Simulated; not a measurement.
**Molecular dynamics of Cs7S24, charge -1**

input.yaml

```yaml
crystal:
  lattice:
    - [9.34, 0.0, 0.0]
    - [0.124969, 9.179149, 0.0]
    - [1.044994, 1.016833, 11.437436]
  atoms:
    - { symbol: Cs, position: [-0.02165037, 0.33371442, 0.92139481] }
    - { symbol: Cs, position: [0.4760891, 0.66608545, 0.09313886] }
    - { symbol: Cs, position: [0.01439013, 0.68595487, 0.63711679] }
    - { symbol: Cs, position: [0.43488612, 0.29095886, 0.42030267] }
    - { symbol: S, position: [0.29621612, 0.40192426, 0.66420193] }
    - { symbol: S, position: [0.27221439, 0.59470736, 0.34341617] }
    - { symbol: S, position: [0.38457404, 1.00036622, 0.8292734] }
    - { symbol: S, position: [0.0690485, -0.02080821, 0.20607173] }
    - { symbol: S, position: [0.33178543, 0.03778588, 0.64265407] }
    - { symbol: S, position: [0.17667506, 0.94295067, 0.35743129] }
    - { symbol: S, position: [0.22003154, 0.85534392, 0.93381288] }
    - { symbol: S, position: [0.17979924, 0.10330276, 0.0905368] }
    - { symbol: S, position: [0.24845105, 0.63831484, 0.90211659] }
    - { symbol: S, position: [0.17736296, 0.30138577, 0.18420154] }
    - { symbol: S, position: [0.19990496, 0.20255576, 0.65396791] }
    - { symbol: S, position: [0.34823087, 0.79170822, 0.36417912] }
    - { symbol: Cs, position: [0.48448428, 0.34008715, 0.89842265] }
    - { symbol: Cs, position: [0.98671268, 0.66556504, 0.11752661] }
    - { symbol: Cs, position: [0.96954583, 0.3067066, 0.42467771] }
    - { symbol: S, position: [0.7856294, 0.3858626, 0.68882752] }
    - { symbol: S, position: [0.68041668, 0.57191112, 0.33432425] }
    - { symbol: S, position: [0.92509962, 0.96739501, 0.80384432] }
    - { symbol: S, position: [0.60595855, -0.00846671, 0.20953792] }
    - { symbol: S, position: [0.81367145, 0.02221451, 0.64461212] }
    - { symbol: S, position: [0.71514128, 0.93081586, 0.38707604] }
    - { symbol: S, position: [0.77593045, 0.8852291, 0.92295326] }
    - { symbol: S, position: [0.75321102, 0.123552, 0.09068876] }
    - { symbol: S, position: [0.75578864, 0.66602677, 0.90955495] }
    - { symbol: S, position: [0.72068589, 0.32955895, 0.13333225] }
    - { symbol: S, position: [0.65401812, 0.18289029, 0.65938236] }
    - { symbol: S, position: [0.80682202, 0.73656176, 0.35523697] }
total_charge: -1
basis:
  ecutwfc: 420.0
kpoints:
  mp_grid: { grid: [1, 1, 1] }
hamiltonian:
  xc: pbesol
scf:
  occupations: { method: fermi_dirac, width: 0.05 }
  lower_state_search: "off"
md:
  timestep: 2
  n_steps: 400
  ensemble: nvt_langevin
  temperature: 1440.0
  initial_velocities: maxwell_boltzmann
  seed: 614664
  friction: 0.01
```

Run as:

```bash
$ dft run input.yaml --threads 2 --pin off --max-ram 5120MiB --backend cpu --events-out ev --progress --plain --runs-dir out
```

It goes on from the last frame of an earlier run, with new velocities.

Output, in part (step lines):

```
md step     0: t =     0.00 fs  T =  1393.5 K  F+E_penalty+E_count = -60346.37322421 eV  E_kin = 5.584032 eV  (11 SCF iters)
md step     1: t =     2.00 fs  T =  1384.5 K  F+E_penalty+E_count = -60346.41961573 eV  E_kin = 5.547630 eV  (9 SCF iters)
md step     2: t =     4.00 fs  T =  1318.2 K  F+E_penalty+E_count = -60346.44796606 eV  E_kin = 5.282160 eV  (9 SCF iters)
md step     3: t =     6.00 fs  T =  1382.9 K  F+E_penalty+E_count = -60346.49741604 eV  E_kin = 5.541351 eV  (9 SCF iters)
md step     4: t =     8.00 fs  T =  1493.7 K  F+E_penalty+E_count = -60346.56344166 eV  E_kin = 5.985223 eV  (9 SCF iters)
md step     5: t =    10.00 fs  T =  1536.7 K  F+E_penalty+E_count = -60346.62281024 eV  E_kin = 6.157749 eV  (7 SCF iters)
md step     6: t =    12.00 fs  T =  1534.6 K  F+E_penalty+E_count = -60346.66717336 eV  E_kin = 6.149336 eV  (7 SCF iters)
md step     7: t =    14.00 fs  T =  1518.3 K  F+E_penalty+E_count = -60346.66284821 eV  E_kin = 6.083840 eV  (7 SCF iters)
[... lines left out ...]
```

The steps, from the saved trajectory:

| time (fs) | T (K) | potential energy less start (eV) |
| --- | --- | --- |
| 0.0 | 1394 | 0.000 |
| 26.0 | 1212 | 0.910 |
| 52.0 | 1234 | 0.630 |
| 78.0 | 1334 | 0.210 |
| 104.0 | 1060 | 1.327 |
| 130.0 | 1012 | 1.283 |
| 156.0 | 1522 | 1.120 |
| 182.0 | 1549 | 1.548 |
| 208.0 | 1786 | 0.343 |
| 234.0 | 1493 | 1.823 |
| 260.0 | 1415 | 3.013 |
| 286.0 | 1583 | 1.839 |
| 312.0 | 1378 | 2.562 |
| 338.0 | 1207 | 3.187 |
| 364.0 | 1298 | 2.900 |
| 390.0 | 1416 | 3.338 |
| 416.0 | 1570 | 2.391 |
| 442.0 | 1668 | 1.806 |
| 468.0 | 1329 | 2.067 |
| 494.0 | 1178 | 1.811 |
| 520.0 | 1244 | 1.171 |
| 546.0 | 1826 | 0.996 |
| 572.0 | 1289 | 3.012 |
| 598.0 | 1310 | 2.555 |
| 624.0 | 1690 | 2.056 |
| 650.0 | 1308 | 3.713 |
| 676.0 | 1795 | 2.387 |
| 702.0 | 1746 | 2.110 |
| 728.0 | 1544 | 1.933 |
| 754.0 | 1414 | 2.476 |
| 780.0 | 1526 | 2.636 |

All steps were run. A run of 0.8 ps of so small a system gives no equilibrium averages. Limits of this set-up: coarse k mesh, charged cell in a uniform background, uncorrected.

Mean squared displacements from the first frame to the last, about the centre of mass: Cs 0.80 Å², S 1.81 Å².

Last frame:

```xyz
31
Lattice="9.3400 0.0000 0.0000 0.1250 9.1791 0.0000 1.0450 1.0168 11.4374" Properties=species:S:1:pos:R:3
Cs 0.528 2.687 10.762
Cs 4.220 6.994 1.814
Cs 1.269 7.311 7.563
Cs 3.442 3.302 4.946
S 2.651 4.165 8.217
S 1.215 6.409 3.833
S 4.474 9.814 9.712
S 1.100 0.269 1.790
S 3.384 1.109 7.600
S 1.287 9.398 4.165
S 2.814 8.665 10.471
S 2.337 1.860 1.065
S 3.072 6.677 10.186
S 1.696 3.688 1.797
S 1.812 2.244 7.982
S 2.460 7.707 4.379
Cs 5.181 4.857 10.863
Cs 8.513 5.929 1.376
Cs 9.209 3.156 5.045
S 8.053 5.294 9.340
S 5.972 6.703 5.479
S 7.550 9.499 8.009
S 5.236 1.379 2.513
S 6.353 2.549 8.161
S 5.954 10.213 4.466
S 7.380 8.823 9.837
S 6.723 2.363 1.492
S 5.607 7.608 10.148
S 6.081 5.145 3.950
S 7.508 4.323 7.751
S 7.397 8.553 4.751
```

Run time: 25 min on 2 threads of Arm Neoverse V2 (shared host), peak memory 0.92 GiB.
